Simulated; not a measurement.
# CH8B2Si: Born-Oppenheimer dynamics

What does CH8B2Si do in its first 60 fs at constant energy, with the temperature set to 700 K?

Program: an electronic-structure code, Gaussian basis. Level of theory: revPBE/6-31G*. These are calculated values, not measurements.

## (1) The geometry

An earlier PBE0-D4 in a triple-zeta def2 set relaxation fixed the geometry.

SMILES `BBC[SiH3]`, 12 atoms, charge 0, spin multiplicity 1.

Atoms are counted from 1 here; the program's logs count them from 0.

Bond lengths: B1–B2 1.642 Å, B1–H5 1.201 Å, B1–H6 1.201 Å, B2–C3 1.545 Å, B2–H7 1.210 Å, C3–Si4 1.892 Å, C3–H8 1.094 Å, C3–H9 1.094 Å, Si4–H10 1.486 Å, Si4–H11 1.487 Å, Si4–H12 1.486 Å. Angles: B2–B1–H5 122.6°, B2–B1–H6 121.7°, H5–B1–H6 115.6°, B1–B2–C3 128.4°, B1–B2–H7 114.7°, C3–B2–H7 116.8°, B2–C3–Si4 106.7°, B2–C3–H8 115.5°, B2–C3–H9 114.0°, Si4–C3–H8 104.9°, Si4–C3–H9 104.9°, H8–C3–H9 109.8°, C3–Si4–H10 111.0°, C3–Si4–H11 109.1°, C3–Si4–H12 110.5°, H10–Si4–H11 108.7°, H10–Si4–H12 108.7°, H11–Si4–H12 108.8°.

## (2) The run

Input file in.yaml:

```yaml
crystal:
  periodic: [false, false, false]
  atoms:
    - {symbol: B, position_ang: [-1.691478, 1.371311, 0.168337]}
    - {symbol: B, position_ang: [-0.267472, 0.778048, 0.731009]}
    - {symbol: C, position_ang: [0.228532, -0.685545, 0.733836]}
    - {symbol: Si, position_ang: [1.153458, -0.950272, -0.895689]}
    - {symbol: H, position_ang: [-1.851320, 1.694375, -0.977134]}
    - {symbol: H, position_ang: [-2.625015, 1.568068, 0.897957]}
    - {symbol: H, position_ang: [0.506877, 1.617242, 1.130080]}
    - {symbol: H, position_ang: [-0.555810, -1.448339, 0.739089]}
    - {symbol: H, position_ang: [0.964192, -0.904489, 1.513768]}
    - {symbol: H, position_ang: [2.233952, 0.055827, -1.065571]}
    - {symbol: H, position_ang: [1.762075, -2.306626, -0.895541]}
    - {symbol: H, position_ang: [0.219109, -0.844698, -2.046240]}
basis:
  gaussian: {orbitals: "6-31G*"}
hamiltonian: {xc: {name: revPBE}}
md: {timestep: 2 fs, n_steps: 30, ensemble: nve, temperature: 700, initial_velocities: maxwell_boltzmann, seed: 366}
```

Launch:

```console
$ dft run in.yaml --threads 2 --pin off --events-out ev --progress --plain --max-ram 4352MiB
```

Log:

```text
Functional definition: revPBE
  name "revPBE"
  cite "Zhang & Yang, Phys. Rev. Lett. 80, 890 (1998) doi:10.1103/PhysRevLett.80.890"
  cite "Perdew, Burke & Ernzerhof, Phys. Rev. Lett. 77, 3865 (1996) doi:10.1103/PhysRevLett.77.3865"
  parameter kappa = 1.245
  parameter beta = 0.06672455060314922
  exchange = pbe_x(kappa = kappa, mu = beta*pi^2/3)
  correlation = pbe_c(beta = beta)
1015 factors; their error is unknown
mean field evaluation 1: about -10387.5115 eV, gradient 4.7e1 eV
mean field evaluation 2: about -10379.7442 eV, gradient 6.8e1 eV
mean field evaluation 4: about -10393.2350 eV, gradient 2.4e0 eV
mean field evaluation 8: about -10393.2544 eV, gradient 3.2e-2 eV
mean field evaluation 16: about -10393.1656 eV, gradient 8.6e-5 eV
mean field -10393.16556642 eV, -381.9417898251 hartree, gradient 1.8e-5 eV, S^2 0.000000; 0 other end points of the search recorded, 0 dependent functions left out
the calculation of the forces begins
reference -10393.16561076 eV, -381.9417914546 hartree; 19, 19 occupied and 61, 61 virtual orbitals, 1015 factors
md step     0: t =     0.00 fs  T =   700.0 K  F+E_penalty+E_count = -10393.16556642 eV  E_kin = 0.904820 eV  conserved = -10392.26074642 eV  (27 SCF iters)
these checks for a lower state are left out or cut short: starts, cluster_reference, orbital_swaps, neighbouring_geometries, increment
1015 factors; their error is unknown
mean field -10393.05378975 eV, -381.9376821084 hartree, gradient 2.5e-5 eV, S^2 0.000000; 0 other end points of the search recorded, 0 dependent functions left out
the calculation of the forces begins
reference -10393.05383429 eV, -381.9376837451 hartree; 19, 19 occupied and 61, 61 virtual orbitals, 1015 factors
md step     1: t =     2.00 fs  T =   621.5 K  F+E_penalty+E_count = -10393.05378975 eV  E_kin = 0.803384 eV  conserved = -10392.25040620 eV  (26 SCF iters)
these checks for a lower state are left out or cut short: starts, cluster_reference, orbital_swaps, neighbouring_geometries, increment
1015 factors; their error is unknown
mean field evaluation 32: about -10392.8051 eV, gradient 2.5e-5 eV
mean field -10392.80514684 eV, -381.9285446502 hartree, gradient 2.5e-5 eV, S^2 0.000000; 0 other end points of the search recorded, 0 dependent functions left out
the calculation of the forces begins
reference -10392.80519165 eV, -381.9285462967 hartree; 19, 19 occupied and 61, 61 virtual orbitals, 1015 factors
md step     2: t =     4.00 fs  T =   444.0 K  F+E_penalty+E_count = -10392.80514684 eV  E_kin = 0.573883 eV  conserved = -10392.23126340 eV  (26 SCF iters)
[... from here on, the SCF cycles and remarks between the steps are left out ...]
md step     3: t =     6.00 fs  T =   351.2 K  F+E_penalty+E_count = -10392.69185583 eV  E_kin = 0.454021 eV  conserved = -10392.23783435 eV  (28 SCF iters)
md step     4: t =     8.00 fs  T =   304.6 K  F+E_penalty+E_count = -10392.63438595 eV  E_kin = 0.393692 eV  conserved = -10392.24069435 eV  (28 SCF iters)
md step     5: t =    10.00 fs  T =   294.6 K  F+E_penalty+E_count = -10392.61641071 eV  E_kin = 0.380786 eV  conserved = -10392.23562496 eV  (28 SCF iters)
md step     6: t =    12.00 fs  T =   325.4 K  F+E_penalty+E_count = -10392.66895958 eV  E_kin = 0.420560 eV  conserved = -10392.24839979 eV  (28 SCF iters)
md step     7: t =    14.00 fs  T =   308.1 K  F+E_penalty+E_count = -10392.63838267 eV  E_kin = 0.398218 eV  conserved = -10392.24016421 eV  (28 SCF iters)
md step     8: t =    16.00 fs  T =   295.8 K  F+E_penalty+E_count = -10392.62257936 eV  E_kin = 0.382405 eV  conserved = -10392.24017409 eV  (28 SCF iters)
md step     9: t =    18.00 fs  T =   297.9 K  F+E_penalty+E_count = -10392.62748778 eV  E_kin = 0.385121 eV  conserved = -10392.24236719 eV  (28 SCF iters)
md step    10: t =    20.00 fs  T =   326.4 K  F+E_penalty+E_count = -10392.65267058 eV  E_kin = 0.421928 eV  conserved = -10392.23074232 eV  (28 SCF iters)
md step    11: t =    22.00 fs  T =   414.2 K  F+E_penalty+E_count = -10392.79204330 eV  E_kin = 0.535454 eV  conserved = -10392.25658934 eV  (28 SCF iters)
md step    12: t =    24.00 fs  T =   403.4 K  F+E_penalty+E_count = -10392.76684656 eV  E_kin = 0.521375 eV  conserved = -10392.24547139 eV  (28 SCF iters)
md step    13: t =    26.00 fs  T =   342.5 K  F+E_penalty+E_count = -10392.67941822 eV  E_kin = 0.442651 eV  conserved = -10392.23676693 eV  (28 SCF iters)
md step    14: t =    28.00 fs  T =   321.7 K  F+E_penalty+E_count = -10392.65946223 eV  E_kin = 0.415783 eV  conserved = -10392.24367957 eV  (28 SCF iters)
md step    15: t =    30.00 fs  T =   316.0 K  F+E_penalty+E_count = -10392.63770481 eV  E_kin = 0.408471 eV  conserved = -10392.22923365 eV  (28 SCF iters)
md step    16: t =    32.00 fs  T =   412.3 K  F+E_penalty+E_count = -10392.77919019 eV  E_kin = 0.532924 eV  conserved = -10392.24626579 eV  (28 SCF iters)
md step    17: t =    34.00 fs  T =   494.8 K  F+E_penalty+E_count = -10392.89205208 eV  E_kin = 0.639550 eV  conserved = -10392.25250164 eV  (28 SCF iters)
md step    18: t =    36.00 fs  T =   485.1 K  F+E_penalty+E_count = -10392.86592380 eV  E_kin = 0.627041 eV  conserved = -10392.23888245 eV  (28 SCF iters)
md step    19: t =    38.00 fs  T =   472.5 K  F+E_penalty+E_count = -10392.86469117 eV  E_kin = 0.610788 eV  conserved = -10392.25390303 eV  (27 SCF iters)
md step    20: t =    40.00 fs  T =   360.2 K  F+E_penalty+E_count = -10392.71149115 eV  E_kin = 0.465613 eV  conserved = -10392.24587834 eV  (28 SCF iters)
md step    21: t =    42.00 fs  T =   256.5 K  F+E_penalty+E_count = -10392.55809427 eV  E_kin = 0.331549 eV  conserved = -10392.22654509 eV  (28 SCF iters)
md step    22: t =    44.00 fs  T =   286.1 K  F+E_penalty+E_count = -10392.62091880 eV  E_kin = 0.369828 eV  conserved = -10392.25109044 eV  (28 SCF iters)
md step    23: t =    46.00 fs  T =   279.2 K  F+E_penalty+E_count = -10392.60308807 eV  E_kin = 0.360888 eV  conserved = -10392.24220048 eV  (28 SCF iters)
md step    24: t =    48.00 fs  T =   278.4 K  F+E_penalty+E_count = -10392.59751927 eV  E_kin = 0.359875 eV  conserved = -10392.23764432 eV  (28 SCF iters)
md step    25: t =    50.00 fs  T =   315.8 K  F+E_penalty+E_count = -10392.65775892 eV  E_kin = 0.408154 eV  conserved = -10392.24960504 eV  (28 SCF iters)
md step    26: t =    52.00 fs  T =   345.9 K  F+E_penalty+E_count = -10392.67483202 eV  E_kin = 0.447082 eV  conserved = -10392.22775015 eV  (28 SCF iters)
md step    27: t =    54.00 fs  T =   460.8 K  F+E_penalty+E_count = -10392.84836118 eV  E_kin = 0.595670 eV  conserved = -10392.25269075 eV  (28 SCF iters)
md step    28: t =    56.00 fs  T =   527.0 K  F+E_penalty+E_count = -10392.92660611 eV  E_kin = 0.681236 eV  conserved = -10392.24537023 eV  (28 SCF iters)
md step    29: t =    58.00 fs  T =   555.5 K  F+E_penalty+E_count = -10392.95880100 eV  E_kin = 0.717991 eV  conserved = -10392.24080997 eV  (27 SCF iters)
these checks for a lower state are left out or cut short: starts, cluster_reference, orbital_swaps, neighbouring_geometries, increment
1015 factors; their error is unknown
mean field -10392.99115361 eV, -381.9353802728 hartree, gradient 9.0e-6 eV, S^2 0.000000; 0 other end points of the search recorded, 0 dependent functions left out
the calculation of the forces begins
reference -10392.99119838 eV, -381.9353819179 hartree; 19, 19 occupied and 61, 61 virtual orbitals, 1015 factors
1015 factors; their error is unknown
mean field evaluation 256: about -10393.0818 eV, gradient 3.7e-2 eV
mean field -10392.99115361 eV, -381.9353802728 hartree, gradient 1.0e-5 eV, S^2 0.000000; 1 other end points of the search recorded, 0 dependent functions left out
the calculation of the forces begins
reference -10392.99119838 eV, -381.9353819179 hartree; 19, 19 occupied and 61, 61 virtual orbitals, 1015 factors
md step    30: t =    60.00 fs  T =   563.6 K  F+E_penalty+E_count = -10392.99115361 eV  E_kin = 0.728487 eV  conserved = -10392.26266706 eV  (26 SCF iters)
Total energy: -10392.99119838 eV, -381.9353819179 hartree
Atom 0 at    -1.821395     1.331633     0.299466 Å, force     0.158172     0.243318     0.063722 eV/Å
Atom 1 at    -0.236538     0.853262     0.573057 Å, force    -0.528409     0.131184    -0.288598 eV/Å
Atom 2 at     0.160447    -0.642466     0.730273 Å, force     0.594369    -0.891175     0.238474 eV/Å
Atom 3 at     1.224592    -0.965635    -0.887327 Å, force    -0.090998    -0.587040     0.590529 eV/Å
Atom 4 at    -2.344346     1.569618    -0.788171 Å, force     0.083060    -0.199560     0.428699 eV/Å
Atom 5 at    -2.489688     1.519745     1.313840 Å, force    -0.013301     0.042345    -0.353490 eV/Å
Atom 6 at     0.626663     1.710800     0.546911 Å, force     0.099074    -0.021218     0.273116 eV/Å
Atom 7 at    -0.662510    -1.398738     0.766744 Å, force     0.216235     0.385906    -0.176723 eV/Å
Atom 8 at     0.864479    -0.940894     1.563002 Å, force    -0.231427     0.508584    -0.512708 eV/Å
Atom 9 at     2.700582    -0.773999    -0.729548 Å, force    -0.002338     0.462060     0.123181 eV/Å
Atom 10 at     1.157014    -2.412990    -1.183487 Å, force    -0.192999    -0.510188    -0.091320 eV/Å
Atom 11 at     0.692721    -0.308556    -2.095757 Å, force    -0.091437     0.435783    -0.294883 eV/Å
Dipole moment:     0.038732    -0.115628     0.106056 e Å
```

Wall time 49 s (2 threads of Arm Neoverse V1, shared host).

## (3) The trajectory

One row in 2; energies are counted from the first frame:

```tsv
time (fs)	T (K)	potential (meV)	conserved (meV)	C3–Si4 (Å)
0.0	700	0.0	0.00	1.892
4.0	444	360.4	29.48	1.983
8.0	305	531.2	20.05	2.058
12.0	325	496.6	12.35	2.101
16.0	296	543.0	20.57	2.114
20.0	326	512.9	30.00	2.107
24.0	403	398.7	15.27	2.078
28.0	322	506.1	17.07	2.032
32.0	412	386.4	14.48	1.964
36.0	485	299.6	21.86	1.887
40.0	360	454.1	14.87	1.831
44.0	286	544.6	9.66	1.802
48.0	278	568.0	23.10	1.812
52.0	346	490.7	33.00	1.858
56.0	527	239.0	15.38	1.910
60.0	564	174.4	-1.92	1.963
```

Positions (Å) and forces (eV/Å) at 60.0 fs:

```xyz
12

B    -1.821    1.332    0.299    0.158    0.243    0.064
B    -0.237    0.853    0.573   -0.528    0.131   -0.289
C     0.160   -0.642    0.730    0.594   -0.891    0.238
Si    1.225   -0.966   -0.887   -0.091   -0.587    0.591
H    -2.344    1.570   -0.788    0.083   -0.200    0.429
H    -2.490    1.520    1.314   -0.013    0.042   -0.353
H     0.627    1.711    0.547    0.099   -0.021    0.273
H    -0.663   -1.399    0.767    0.216    0.386   -0.177
H     0.864   -0.941    1.563   -0.231    0.509   -0.513
H     2.701   -0.774   -0.730   -0.002    0.462    0.123
H     1.157   -2.413   -1.183   -0.193   -0.510   -0.091
H     0.693   -0.309   -2.096   -0.091    0.436   -0.295
```

## (4) Summary of results

| quantity | value |
| --- | --- |
| length | 30 steps of 2.0 fs |
| temperature, first and last frame | 700, 564 K |
| temperature, second half | mean 401 K, from 256 to 564 K |
| swing of the potential | 607 meV |
| largest change of the conserved energy | 34.20 meV |
| range of C3–Si4 | 1.801 to 2.114 Å |

The temperature starts at 700 K and ranges from 256 to 700 K; in so small a system it swings widely. The conserved energy moves by 34.20 meV, 5.6 % of the potential's swing. C3–Si4 swings most, by 0.31 Å; no bond breaks. A run of 60 fs gives no averages.
